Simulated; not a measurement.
# Sm2ZnTe3: one candidate of a structure search, part 2 of 4

Where does this trial cell of Sm2ZnTe3 go when cell and atoms are let free, and does the end survive a random kick?

DFT PBE, scalar-relativistic, plane waves, PAW; 4f electrons in the core of a trivalent norm-conserving potential. The steps go on from the part before.

**3. Final relaxation**

Contents of input.yaml:

```yaml
crystal:
  lattice:
    - [3.1486371, 1.81786648, 4.97839913]
    - [-3.1486371, 1.81786648, 4.97839913]
    - [0.0, -3.63573295, 4.97839913]
  atoms:
    - { symbol: Sm, position: [0.62547439, 0.62547439, 0.62547439] }
    - { symbol: Sm, position: [0.37452561, 0.37452561, 0.37452561] }
    - { symbol: Zn, position: [0.0, 0.0, 0.0] }
    - { symbol: Te, position: [0.0, 0.5, 0.0] }
    - { symbol: Te, position: [0.5, 0.0, 0.0] }
    - { symbol: Te, position: [0.0, 0.0, 0.5] }
basis:
  ecutwfc: 690
kpoints:
  mp_grid: { grid: [6, 6, 6] }
hamiltonian:
  xc: pbe
  pseudopotentials:
    kind: paw
    paw: { Sm: "pseudopotentials/pbe/nc/lanthanide_3plus/Sm.nc.paw" }
scf:
  occupations: { method: gaussian, width: 0.1 }
output:
  forces: true
  stress: true
  eigenvalues: true
relax:
  adjacent_minimum: "off"
  f_tol: 0.01
  max_steps: 80
  cell: { stress_tol: 0.05 }
```

On the command line:

```
$ dft run input.yaml --threads 1 --pin off --max-ram 2560MiB --backend cpu --events-out ev --progress --plain --runs-dir out
```

Log:

```text
Warning: RAYON_NUM_THREADS=1 ignored (pool sized by the plan → 1); use --threads N
Sm: read from a norm-conserving record beside PAW files; such a site has no one-centre terms, and under a hybrid no exact exchange with its core (scaled_semilocal), whatever hamiltonian.pseudopotentials.frozen_core_exchange says
Engine: dft, aarch64-unknown-linux-gnu
Pseudopotentials: kind: paw
Pseudopotential: Sm, nc, valence charge 11, recommended cutoff 680.284656 eV (normal), <dir>
Pseudopotential: Zn, paw, valence charge 12, recommended cutoff 420 eV (normal), Zn.paw
Pseudopotential: Te, paw, valence charge 16, recommended cutoff 420 eV (normal), Te.paw
Functional definition: PBE
  parameter kappa = 0.804
  parameter beta = 0.06672455060314922
  exchange = pbe_x(kappa = kappa, mu = beta*pi^2/3)
  correlation = pbe_c(beta = beta)
Crystal: 6 atoms, lattice volume = 170.972 Å³
Basis set: ecut = 690 eV, 7095 PW (Γ), exchange–correlation on 108×108×108 points (8 copies of the dense FFT grid, shifted against one another)
Bands: 50, of which v1, the nominal top of the filled ones, is band 41 counted from 1 (40 counted from 0)
Symmetry: 12 space group operations
Space group: R-3m (ITA 166), of the structure as read, at distance tolerance 5.6e-5 Å
k-points: 32 of 216
Non-local potential: Sm, projectors of the file, l = 0: 2, l = 1: 2, l = 2: 2, l = 3: 1
Non-local potential: Zn, projectors of the file, l = 0: 2, l = 1: 2, l = 2: 3, l = 3: 1
Non-local potential: Te, projectors of the file, l = 0: 2, l = 1: 2, l = 2: 2, l = 3: 2
PAW form: soft (Blöchl's): semilocal exchange-correlation on the pseudo side does not see the compensation charge
PAW one-centre angular grid: Zn, 590 points (default); XC on 64 Gauss nodes
PAW one-centre angular grid: Te, 590 points (default); XC on 64 Gauss nodes
Initial density: superposition of atomic densities (chi_scale 0.1, normalization cell, long waves kept (reshape's long-wave potential 0.00 eV rms))
Initial wavefunctions: pseudopotential atomic-orbital guess
Functional: x = pbe(κ = 0.804, μ = 0.2195149727645171), c = pbe(β = 0.06672455060314922)
SCF iter   1: F=—  HF=-26445.944109 eV  |F-HF|=—  |Δ(HF+E_count)|=         —  Δρ=6.19e-2  dr2=3.11e1  ethr=3.10e-3  ⟨swp⟩=6.7  Hψ=6466  notcnv=0
preconditioner: auto → Kerker (q_TF=auto, 2.414 Å⁻¹)  [metal: Δε(μ)=0.006 eV  Ē_g=6.298 eV  σ=0.100 eV  W_gap=0.03  n_scr=50 (ndim 8)  ℏωp=17.0 eV  f_vac=0.000  D(μ)=4.71/eV (n_scr^D=26)]
SCF iter   2: F=—  HF=-26441.422326 eV  |F-HF|=—  |Δ(HF+E_count)|=    4.52e0  Δρ=2.44e-2  dr2=4.84e0  ethr=3.10e-3  ⟨swp⟩=3.2  Hψ=2880  notcnv=0  defer=90
SCF iter   3: F=—  HF=-26440.483815 eV  |F-HF|=—  |Δ(HF+E_count)|=   9.39e-1  Δρ=7.05e-3  dr2=1.72e-1  ethr=3.10e-3  ⟨swp⟩=3.3  Hψ=2561  notcnv=0  defer=88
SCF iter   4: F=—  HF=-26440.455988 eV  |F-HF|=—  |Δ(HF+E_count)|=   2.78e-2  Δρ=5.44e-3  dr2=4.19e-2  ethr=2.10e-4  ⟨swp⟩=2.7  Hψ=2448  notcnv=0  defer=88
SCF iter   5: F=—  HF=-26440.432841 eV  |F-HF|=—  |Δ(HF+E_count)|=   2.31e-2  Δρ=1.61e-3  dr2=7.05e-3  ethr=5.11e-5  ⟨swp⟩=2.4  Hψ=2597  notcnv=0  defer=85
SCF iter   6: F=—  HF=-26440.431622 eV  |F-HF|=—  |Δ(HF+E_count)|=   1.22e-3  Δρ=4.25e-4  dr2=5.50e-4  ethr=8.60e-6  ⟨swp⟩=2.1  Hψ=2199  notcnv=0  defer=85
SCF iter   7: F=—  HF=-26440.431536 eV  |F-HF|=—  |Δ(HF+E_count)|=   8.56e-5  Δρ=1.60e-4  dr2=3.79e-5  ethr=6.70e-7  ⟨swp⟩=2.0  Hψ=2179  notcnv=0  defer=85
SCF iter   8: F=—  HF=-26440.431485 eV  |F-HF|=—  |Δ(HF+E_count)|=   5.11e-5  Δρ=1.90e-5  dr2=1.13e-6  ethr=4.62e-8  ⟨swp⟩=2.0  Hψ=2190  notcnv=0  defer=85
SCF iter   9: F=—  HF=-26440.431485 eV  |F-HF|=—  |Δ(HF+E_count)|=   1.06e-7  Δρ=7.23e-6  dr2=1.23e-7  ethr=1.22e-10  ⟨swp⟩=15.5  Hψ=10531  notcnv=0
SCF iter  10: F=-26440.431485 eV  HF=-26440.431485 eV  |F-HF|=6.37e-10  |Δ(HF+E_count)|=   2.32e-8  Δρ=2.24e-6  dr2=6.91e-9  ethr=1.22e-10  ⟨swp⟩=5.0  Hψ=5334  notcnv=0
SCF 1 converged in 10 iterations: F = -26440.431485 eV  dr2 = 6.91e-9
relax step   1: F+E_penalty+E_count = -26440.43148467 eV  Δ(F+E_penalty+E_count) = +0.000e0 eV  max|allowed force component| = 1.209e-2 eV/Å  Δτ_max = 0.0000 Å  P = -0.635 GPa  Ω = 170.972 Å³  (10 SCF iters, dr2 threshold 1.00e-7 eV, accepted)
Crystal: 6 atoms, lattice volume = 168.075 Å³
Basis set: ecut = 690 eV, 6873 PW (Γ), exchange–correlation on 108×108×108 points (8 copies of the dense FFT grid, shifted against one another)
Initial density: handed on by an earlier stage of this run
Initial wavefunctions: those handed on with the density
iter 1 solved again at ethr=1.49e-4 eV; its pass at ethr=3.10e-3 eV (dr2=1.22e-1 eV) is discarded
SCF iter   1: F=—  HF=-26440.601289 eV  |F-HF|=—  |Δ(HF+E_count)|=         —  Δρ=4.80e-3  dr2=1.23e-1  ethr=1.49e-4  ⟨swp⟩=2.0  Hψ=9427  notcnv=0
preconditioner: auto → Kerker (q_TF=auto, 2.421 Å⁻¹)  [metal: Δε(μ)=0.008 eV  Ē_g=7.221 eV  σ=0.100 eV  W_gap=0.05  n_scr=44 (ndim 8)  ℏωp=17.2 eV  f_vac=0.000  D(μ)=5.64/eV (n_scr^D=50)]
SCF iter   2: F=—  HF=-26440.583696 eV  |F-HF|=—  |Δ(HF+E_count)|=   1.76e-2  Δρ=2.63e-3  dr2=3.83e-2  ethr=1.49e-4  ⟨swp⟩=1.8  Hψ=1671  notcnv=0
SCF iter   3: F=—  HF=-26440.577833 eV  |F-HF|=—  |Δ(HF+E_count)|=   5.86e-3  Δρ=1.75e-3  dr2=3.99e-3  ethr=4.67e-5  ⟨swp⟩=2.0  Hψ=2181  notcnv=0
SCF iter   4: F=—  HF=-26440.575499 eV  |F-HF|=—  |Δ(HF+E_count)|=   2.33e-3  Δρ=4.58e-4  dr2=6.00e-4  ethr=4.87e-6  ⟨swp⟩=3.0  Hψ=2567  notcnv=0
SCF iter   5: F=—  HF=-26440.575434 eV  |F-HF|=—  |Δ(HF+E_count)|=   6.52e-5  Δρ=1.53e-4  dr2=7.46e-5  ethr=7.32e-7  ⟨swp⟩=1.8  Hψ=2343  notcnv=0
SCF iter   6: F=—  HF=-26440.575381 eV  |F-HF|=—  |Δ(HF+E_count)|=   5.30e-5  Δρ=4.92e-5  dr2=4.29e-6  ethr=9.10e-8  ⟨swp⟩=2.0  Hψ=2236  notcnv=0
SCF iter   7: F=—  HF=-26440.575382 eV  |F-HF|=—  |Δ(HF+E_count)|=   1.64e-6  Δρ=2.29e-5  dr2=1.07e-6  ethr=7.32e-10  ⟨swp⟩=12.0  Hψ=10086  notcnv=0
SCF iter   8: F=-26440.575382 eV  HF=-26440.575382 eV  |F-HF|=2.07e-9  |Δ(HF+E_count)|=   2.60e-7  Δρ=4.12e-6  dr2=2.33e-8  ethr=7.32e-10  ⟨swp⟩=6.9  Hψ=6764  notcnv=0
SCF 2 converged in 8 iterations: F = -26440.575382 eV  dr2 = 2.33e-8
relax step   2: F+E_penalty+E_count = -26440.57538188 eV  Δ(F+E_penalty+E_count) = -1.439e-1 eV  max|allowed force component| = 2.699e-1 eV/Å  Δτ_max = 0.0123 Å  P = -0.252 GPa  Ω = 168.075 Å³  energy of the carried Pulay correction = +2.273e-5 eV  (8 SCF iters, dr2 threshold 6.00e-7 eV, accepted)
Crystal: 6 atoms, lattice volume = 164.989 Å³
Basis set: ecut = 690 eV, 6805 PW (Γ), exchange–correlation on 108×108×108 points (8 copies of the dense FFT grid, shifted against one another)
iter 1 solved again at ethr=3.26e-4 eV; its pass at ethr=3.10e-3 eV (dr2=2.67e-1 eV) is discarded
SCF iter   1: F=—  HF=-26440.931212 eV  |F-HF|=—  |Δ(HF+E_count)|=         —  Δρ=7.75e-3  dr2=2.67e-1  ethr=3.26e-4  ⟨swp⟩=1.5  Hψ=10155  notcnv=0
preconditioner: auto → Kerker (q_TF=auto, 2.428 Å⁻¹)  [metal: Δε(μ)=0.013 eV  Ē_g=7.364 eV  σ=0.100 eV  W_gap=0.08  n_scr=50 (ndim 8)  ℏωp=17.3 eV  f_vac=0.000  D(μ)=7.82/eV (n_scr^D=64)]
SCF iter   2: F=—  HF=-26440.888439 eV  |F-HF|=—  |Δ(HF+E_count)|=   4.28e-2  Δρ=4.70e-3  dr2=1.01e-1  ethr=3.26e-4  ⟨swp⟩=1.2  Hψ=1628  notcnv=0
SCF iter   3: F=—  HF=-26440.865192 eV  |F-HF|=—  |Δ(HF+E_count)|=   2.32e-2  Δρ=2.04e-3  dr2=7.12e-3  ethr=1.23e-4  ⟨swp⟩=3.0  Hψ=2626  notcnv=0
SCF iter   4: F=—  HF=-26440.862175 eV  |F-HF|=—  |Δ(HF+E_count)|=   3.02e-3  Δρ=1.38e-3  dr2=2.39e-3  ethr=8.68e-6  ⟨swp⟩=3.0  Hψ=2980  notcnv=0  defer=12
SCF iter   5: F=—  HF=-26440.861415 eV  |F-HF|=—  |Δ(HF+E_count)|=   7.60e-4  Δρ=5.08e-4  dr2=5.03e-4  ethr=2.91e-6  ⟨swp⟩=3.0  Hψ=2101  notcnv=0  defer=12
SCF iter   6: F=—  HF=-26440.861300 eV  |F-HF|=—  |Δ(HF+E_count)|=   1.15e-4  Δρ=9.63e-5  dr2=1.75e-5  ethr=6.14e-7  ⟨swp⟩=2.0  Hψ=2388  notcnv=0  defer=12
SCF iter   7: F=—  HF=-26440.861302 eV  |F-HF|=—  |Δ(HF+E_count)|=   2.14e-6  Δρ=3.55e-5  dr2=2.19e-6  ethr=2.13e-8  ⟨swp⟩=3.1  Hψ=3187  notcnv=0  defer=12
SCF iter   8: F=-26440.861302 eV  HF=-26440.861302 eV  |F-HF|=2.06e-7  |Δ(HF+E_count)|=   1.49e-7  Δρ=7.64e-6  dr2=3.03e-7  ethr=7.32e-10  ⟨swp⟩=13.1  Hψ=10366  notcnv=0
SCF 3 converged in 8 iterations: F = -26440.861302 eV  dr2 = 3.03e-7
relax step   3: F+E_penalty+E_count = -26440.86130161 eV  Δ(F+E_penalty+E_count) = -2.859e-1 eV  max|allowed force component| = 4.667e-1 eV/Å  Δτ_max = 0.1223 Å  P = +0.859 GPa  Ω = 164.989 Å³  energy of the carried Pulay correction = +4.739e-5 eV  (8 SCF iters, dr2 threshold 6.00e-7 eV, accepted)
[... from here on, the SCF cycles and remarks between the steps are left out ...]
relax step   4: F+E_penalty+E_count = -26441.35900592 eV  Δ(F+E_penalty+E_count) = -4.977e-1 eV  max|allowed force component| = 2.463e-1 eV/Å  Δτ_max = 0.1403 Å  P = +2.307 GPa  Ω = 164.937 Å³  energy of the carried Pulay correction = +4.781e-5 eV  (9 SCF iters, dr2 threshold 6.00e-7 eV, accepted)
relax step   5: F+E_penalty+E_count = -26441.76870301 eV  Δ(F+E_penalty+E_count) = -4.097e-1 eV  max|allowed force component| = 2.217e-1 eV/Å  Δτ_max = 0.0760 Å  P = +0.982 GPa  Ω = 174.895 Å³  energy of the carried Pulay correction = -3.018e-5 eV  (9 SCF iters, dr2 threshold 6.00e-7 eV, accepted)
relax step   6: F+E_penalty+E_count = -26442.04280973 eV  Δ(F+E_penalty+E_count) = -2.741e-1 eV  max|allowed force component| = 3.056e-1 eV/Å  Δτ_max = 0.1012 Å  P = +2.607 GPa  Ω = 178.707 Å³  energy of the carried Pulay correction = -5.886e-5 eV  (8 SCF iters, dr2 threshold 6.00e-7 eV, accepted)
relax step   7: F+E_penalty+E_count = -26442.14066559 eV  Δ(F+E_penalty+E_count) = -9.786e-2 eV  max|allowed force component| = 2.412e-1 eV/Å  Δτ_max = 0.0016 Å  P = -0.905 GPa  Ω = 193.560 Å³  energy of the carried Pulay correction = -1.649e-4 eV  (8 SCF iters, dr2 threshold 6.00e-7 eV, accepted)
relax step   8: F+E_penalty+E_count = -26442.15444617 eV  Δ(F+E_penalty+E_count) = -1.378e-2 eV  max|allowed force component| = 1.415e-2 eV/Å  Δτ_max = 0.0287 Å  P = +0.068 GPa  Ω = 191.470 Å³  energy of the carried Pulay correction = -1.505e-4 eV  (8 SCF iters, dr2 threshold 6.00e-7 eV, accepted)
relax step   9: F+E_penalty+E_count = -26442.15493526 eV  Δ(F+E_penalty+E_count) = -4.891e-4 eV  max|allowed force component| = 1.412e-2 eV/Å  Δτ_max = 0.0004 Å  P = -0.012 GPa  Ω = 191.482 Å³  energy of the carried Pulay correction = -1.506e-4 eV  (7 SCF iters, dr2 threshold 1.13e-7 eV, accepted)
relax step  10: F+E_penalty+E_count = -26442.15497720 eV  Δ(F+E_penalty+E_count) = -4.194e-5 eV  max|allowed force component| = 2.414e-3 eV/Å  Δτ_max = 0.0024 Å  P = -0.004 GPa  Ω = 191.373 Å³  energy of the carried Pulay correction = -1.498e-4 eV  (6 SCF iters, dr2 threshold 1.25e-8 eV, accepted)
relax step  11: F+E_penalty+E_count = -26442.22480830 eV  Δ(F+E_penalty+E_count) = -6.983e-2 eV  max|allowed force component| = 7.302e-4 eV/Å  Δτ_max = 0.0000 Å  P = +0.463 GPa  Ω = 191.373 Å³  stress off target by 6.76e-1 GPa  SCF on the basis re-selected at this cell (its energy is not comparable with the rows above)  (8 SCF iters)
relax step  12: F+E_penalty+E_count = -26442.24116062 eV  Δ(F+E_penalty+E_count) = -1.635e-2 eV  max|allowed force component| = 1.621e-2 eV/Å  Δτ_max = 0.0246 Å  P = +0.163 GPa  Ω = 195.224 Å³  energy of the carried Pulay correction = -3.878e-5 eV  (7 SCF iters, dr2 threshold 6.00e-7 eV, accepted)
relax step  13: F+E_penalty+E_count = -26442.24536200 eV  Δ(F+E_penalty+E_count) = -4.201e-3 eV  max|allowed force component| = 2.195e-2 eV/Å  Δτ_max = 0.0206 Å  P = +0.017 GPa  Ω = 197.798 Å³  energy of the carried Pulay correction = -7.363e-5 eV  (7 SCF iters, dr2 threshold 1.50e-7 eV, accepted)
relax step  14: F+E_penalty+E_count = -26442.24653095 eV  Δ(F+E_penalty+E_count) = -1.169e-3 eV  max|allowed force component| = 3.695e-5 eV/Å  Δτ_max = 0.0229 Å  P = +0.029 GPa  Ω = 199.653 Å³  energy of the carried Pulay correction = -1.044e-4 eV  (8 SCF iters, dr2 threshold 3.01e-8 eV, accepted)
relax step  15: F+E_penalty+E_count = -26442.24659645 eV  Δ(F+E_penalty+E_count) = -6.551e-5 eV  max|allowed force component| = 2.465e-3 eV/Å  Δτ_max = 0.0054 Å  P = -0.001 GPa  Ω = 200.234 Å³  energy of the carried Pulay correction = -1.151e-4 eV  (10 SCF iters, accepted)
Basis set: ecut = 690 eV, 8249 PW (Γ), exchange–correlation on 108×108×108 points (8 copies of the dense FFT grid, shifted against one another)
iter 1 solved again at ethr=2.42e-7 eV; its pass at ethr=3.10e-3 eV (dr2=1.99e-4 eV) is discarded
SCF iter   1: F=—  HF=-26442.247020 eV  |F-HF|=—  |Δ(HF+E_count)|=         —  Δρ=7.12e-5  dr2=2.55e-7  ethr=2.42e-7  ⟨swp⟩=4.1  Hψ=11302  notcnv=0
preconditioner: auto → Kerker (q_TF=auto, 2.351 Å⁻¹)  [metal: Δε(μ)=0.019 eV  Ē_g=6.968 eV  σ=0.100 eV  W_gap=0.11  n_scr=44 (ndim 8)  ℏωp=15.7 eV  f_vac=0.000  D(μ)=5.25/eV (n_scr^D=32)]
SCF iter   2: F=—  HF=-26442.246905 eV  |F-HF|=—  |Δ(HF+E_count)|=   1.15e-4  Δρ=3.62e-5  dr2=7.03e-8  ethr=3.11e-10  ⟨swp⟩=3.9  Hψ=3924  notcnv=0
SCF iter   3: F=—  HF=-26442.246945 eV  |F-HF|=—  |Δ(HF+E_count)|=   4.06e-5  Δρ=3.55e-6  dr2=8.46e-9  ethr=8.57e-11  ⟨swp⟩=2.0  Hψ=2926  notcnv=0
SCF iter   4: F=—  HF=-26442.246945 eV  |F-HF|=—  |Δ(HF+E_count)|=   1.25e-7  Δρ=6.53e-7  dr2=4.40e-10  ethr=1.03e-11  ⟨swp⟩=2.1  Hψ=2278  notcnv=0
SCF iter   5: F=—  HF=-26442.246945 eV  |F-HF|=—  |Δ(HF+E_count)|=  4.26e-10  Δρ=3.93e-7  dr2=6.82e-11  ethr=1.00e-12  ⟨swp⟩=8.1  Hψ=7494  notcnv=0
SCF iter   6: F=-26442.246945 eV  HF=-26442.246945 eV  |F-HF|=1.09e-11  |Δ(HF+E_count)|=  5.89e-10  Δρ=1.02e-7  dr2=5.69e-12  ethr=1.00e-12  ⟨swp⟩=5.0  Hψ=6003  notcnv=0
SCF 16 converged in 6 iterations: F = -26442.246945 eV  dr2 = 5.69e-12
relax step  16: F+E_penalty+E_count = -26442.24694533 eV  Δ(F+E_penalty+E_count) = -3.489e-4 eV  max|allowed force component| = 2.469e-3 eV/Å  Δτ_max = 0.0000 Å  P = +0.004 GPa  Ω = 200.234 Å³  stress off target by 8.53e-3 GPa  SCF on the basis re-selected at this cell (its energy is not comparable with the rows above)  (6 SCF iters)
basis re-selected at this cell: Δ(F+E_penalty+E_count) = -3.489e-4 eV, ΔP = +0.005 GPa vs the last step (what re-selecting the basis moved, of the pressure what is left beyond the Pulay correction that the steps carried, after the strain that the cell walked since its last selection, with what the two solves' SCF thresholds leave and, on support functions, any second-order correction that the steps lacked; it is no measure of the basis error at this ecutwfc). The dense FFT grid was sized anew with the basis: this SCF ran on 54×54×54 points, the steps before it on 50×50×50, so part of this shift can come from that change (see relax.cell in the input reference). This SCF's stress stands 8.53e-3 GPa from its target on what of the cell is left free (relax.cell.stress_tol is 5.00e-2 GPa) and its largest allowed force component is 2.47e-3 eV/Å (relax.f_tol is 1.00e-2 eV/Å): within both
SCF converged after 6 iterations
Free energy (F): -26442.246945 eV
Harris-Foulkes:  -26442.246945 eV  (|F-HF|=1.09e-11)
Internal energy: -26442.220673 eV  (E = F + TS)
E sigma→0 (E₀):  -26442.233809 eV
Entropy (-TS):   -0.026272 eV (-4.379 meV/atom)
Fermi energy:    9.112590 eV
--- Per-component energies (eV) ---
  E_band       = -992.438196
  E_kinetic    = 1188.475720
  E_local      = -7485.405565  (includes V_loc(G=0)·N_el)
  E_nonlocal   = -249.537125
  E_hartree    = 3915.118912
  E_xc         = -1051.626624
  E_vxc        = -735.767924  (∫ρ·V_xc dr)
  E_paw        = -15816.937311  (= ΣΔE_a)
  E_vpaw       = -1540.441313  (= ΣTr[D̂ρ^β])
  E_aug_tail   = 0.000160  (compensation charges beyond the density's cutoff)
  E_ewald      = -6942.308840
  E_smearing   = -0.026272  (= −TS)
  E_closure    = -0.000000  (closes the sum)
  Σ components = -26442.246945   (vs F -26442.246945, Δ=0.00e0)
--- Forces (eV/Å), atoms counted from 1 ---
  atom   1  Sm    -0.00000000     0.00000000     0.00246922
  atom   2  Sm     0.00000000    -0.00000000    -0.00246922
  atom   3  Zn     0.00000000     0.00000000     0.00000000
  atom   4  Te     0.00000000    -0.00000000     0.00000000
  atom   5  Te     0.00000000     0.00000000     0.00000000
  atom   6  Te    -0.00000000     0.00000000     0.00000000
  max |Σ_I F_I| component: 1.16e-18 eV/Å
--- Stress (GPa, compression-positive) ---
        0.008533       0.000000      -0.000000
        0.000000       0.008533      -0.000000
       -0.000000      -0.000000      -0.005772
  P = ⅓ Tr σ = 0.0038 GPa (0.038 kbar)
--- Band table (eV; the first three rows and the last of 32) ---
  k-point 0: bands = ["-33.2870", "-33.2681", "-27.9130", "-27.9120", "-27.9120", "-27.8992", "-27.8992", "-27.8954", "-27.8954", "-27.8901", "-27.8901", "-27.8741", "-27.8741", "-27.8732", "-27.8613", "-27.8613", "-27.8585", "-12.7286", "-12.7286", "-12.7204", "-12.7204", "-12.6873", "-12.4642", "-3.0278", "-1.8690", "-1.8690", "1.8876", "1.9043", "1.9043", "2.0048", "2.0048", "4.2414", "4.7453", "4.7453", "5.5961", "5.5961", "6.8976", "6.9169", "7.7894", "7.8202", "7.8202", "8.7641", "8.8645", "9.0682", "9.0682", "11.3696", "11.3696", "11.6006", "11.6006", "11.8979"]
  k-point 1: bands = ["-33.2866", "-33.2685", "-27.9129", "-27.9120", "-27.9120", "-27.8992", "-27.8989", "-27.8956", "-27.8951", "-27.8905", "-27.8902", "-27.8741", "-27.8740", "-27.8732", "-27.8613", "-27.8611", "-27.8586", "-12.7354", "-12.7286", "-12.7201", "-12.7148", "-12.6874", "-12.4648", "-2.9587", "-1.9299", "-1.8773", "1.8832", "1.9007", "1.9032", "1.9372", "2.0041", "4.3112", "4.7388", "4.8422", "5.6192", "5.6570", "6.4278", "7.0672", "7.3973", "7.6480", "7.8283", "8.9946", "9.1174", "9.5301", "9.5305", "11.0743", "11.2484", "11.3307", "11.7151", "11.7271"]
  k-point 2: bands = ["-33.2857", "-33.2694", "-27.9128", "-27.9122", "-27.9120", "-27.8991", "-27.8982", "-27.8962", "-27.8943", "-27.8914", "-27.8903", "-27.8741", "-27.8739", "-27.8734", "-27.8613", "-27.8607", "-27.8591", "-12.7431", "-12.7285", "-12.7195", "-12.7094", "-12.6878", "-12.4659", "-2.7790", "-2.0960", "-1.8937", "1.8064", "1.8827", "1.8937", "1.9020", "2.0028", "4.5055", "4.7968", "5.0765", "5.6560", "5.7341", "5.8299", "6.7446", "6.8260", "7.3771", "8.7500", "9.2801", "9.3807", "10.1524", "10.2936", "10.6500", "10.9077", "11.2050", "11.3987", "11.5876"]
  k-point 31: bands = ["-33.2851", "-33.2699", "-27.9124", "-27.9124", "-27.9121", "-27.8986", "-27.8986", "-27.8961", "-27.8947", "-27.8907", "-27.8907", "-27.8740", "-27.8740", "-27.8732", "-27.8610", "-27.8610", "-27.8589", "-12.7523", "-12.7523", "-12.7006", "-12.7006", "-12.7004", "-12.4595", "-2.3562", "-2.0647", "-2.0647", "1.7341", "1.7341", "1.8130", "1.8759", "1.8759", "2.5066", "4.6207", "5.3304", "5.3304", "6.6295", "6.6295", "8.1210", "8.1210", "8.2546", "8.5399", "9.9124", "9.9124", "9.9861", "10.3447", "10.3447", "10.4722", "11.1941", "11.1941", "11.9685"]
--- Relaxed structure (14 steps of the walk, 14 accepted, 2 SCFs on fresh bases) ---
  F+E_penalty+E_count = -26442.24694533 eV   max|allowed force component| = 2.469e-3 eV/Å   (the final SCF, on the basis selected at the relaxed cell)
  cell:  # Å, volume = 200.2345 Å³
    - [3.930964618613311, 2.269543481983591, 3.740674593273864]
    - [-3.930964618613311, 2.269543481983591, 3.740674593273864]
    - [-2.6560838389456126e-33, -4.539086960210277, 3.740674595553255]
  atoms:
    - { symbol: Sm, position: [0.6608622251649479, 0.6608622251649479, 0.6608622251649479] }
    - { symbol: Sm, position: [0.33913777483505214, 0.33913777483505214, 0.3391377748350521] }
    - { symbol: Zn, position: [7.531602858154434e-19, 7.531602858154433e-19, 7.531602867343417e-19] }
    - { symbol: Te, position: [0.0, 0.5, -2.7755575615628914e-17] }
    - { symbol: Te, position: [0.5, 0.0, -2.7755575615628914e-17] }
    - { symbol: Te, position: [-2.7755575615628914e-17, -2.7755575615628914e-17, 0.5] }
```

It took 12 min on 1 thread of Arm Neoverse V1, shared host; peak memory 0.83 GiB.

Relaxation path:

```
step  energy from step 1 (eV/cell)  largest force component (eV/Å)  pressure (GPa)  volume (Å³)
   1                        0.0000                          0.0121           -0.63       170.97
   2                       -0.1439                          0.2699           -0.25       168.08
   3                       -0.4298                          0.4667            0.86       164.99
   4                       -0.9275                          0.2463            2.31       164.94
   5                       -1.3372                          0.2217            0.98       174.90
   6                       -1.6113                          0.3056            2.61       178.71
   7                       -1.7092                          0.2412           -0.90       193.56
   8                       -1.7230                          0.0142            0.07       191.47
   9                       -1.7234                          0.0141           -0.01       191.48
  10                       -1.7235                          0.0024            0.00       191.37
  11                       -1.7933                          0.0007            0.46       191.37
  12                       -1.8097                          0.0162            0.16       195.22
  13                       -1.8139                          0.0220            0.02       197.80
  14                       -1.8150                          0.0000            0.03       199.65
  15                       -1.8151                          0.0025            0.00       200.23
  16                       -1.8155                          0.0025            0.00       200.23
```

Step 1 is the start. Steps 11, 16 each repeat the geometry before them on a plane-wave basis chosen anew, so the energy can jump there without any move.

Lengths and angles in the start's conventional setting:

|  | before | after | change |
| --- | --- | --- | --- |
| a (Å) | 6.297 | 7.862 | +24.8 % |
| b (Å) | 6.297 | 7.862 | +24.8 % |
| c (Å) | 14.935 | 11.222 | -24.9 % |
| volume (Å³/atom) | 28.50 | 33.37 | +17.1 % |
| shortest distance (Å) | 3.082 | 2.941 | -4.6 % |
| space group (0.01 Å) | R-3m | R-3m | same |

Forces and stress were held to the start's 12 operations: a distortion of lower symmetry was not tested.

(Part 2 of 4 ends here.)
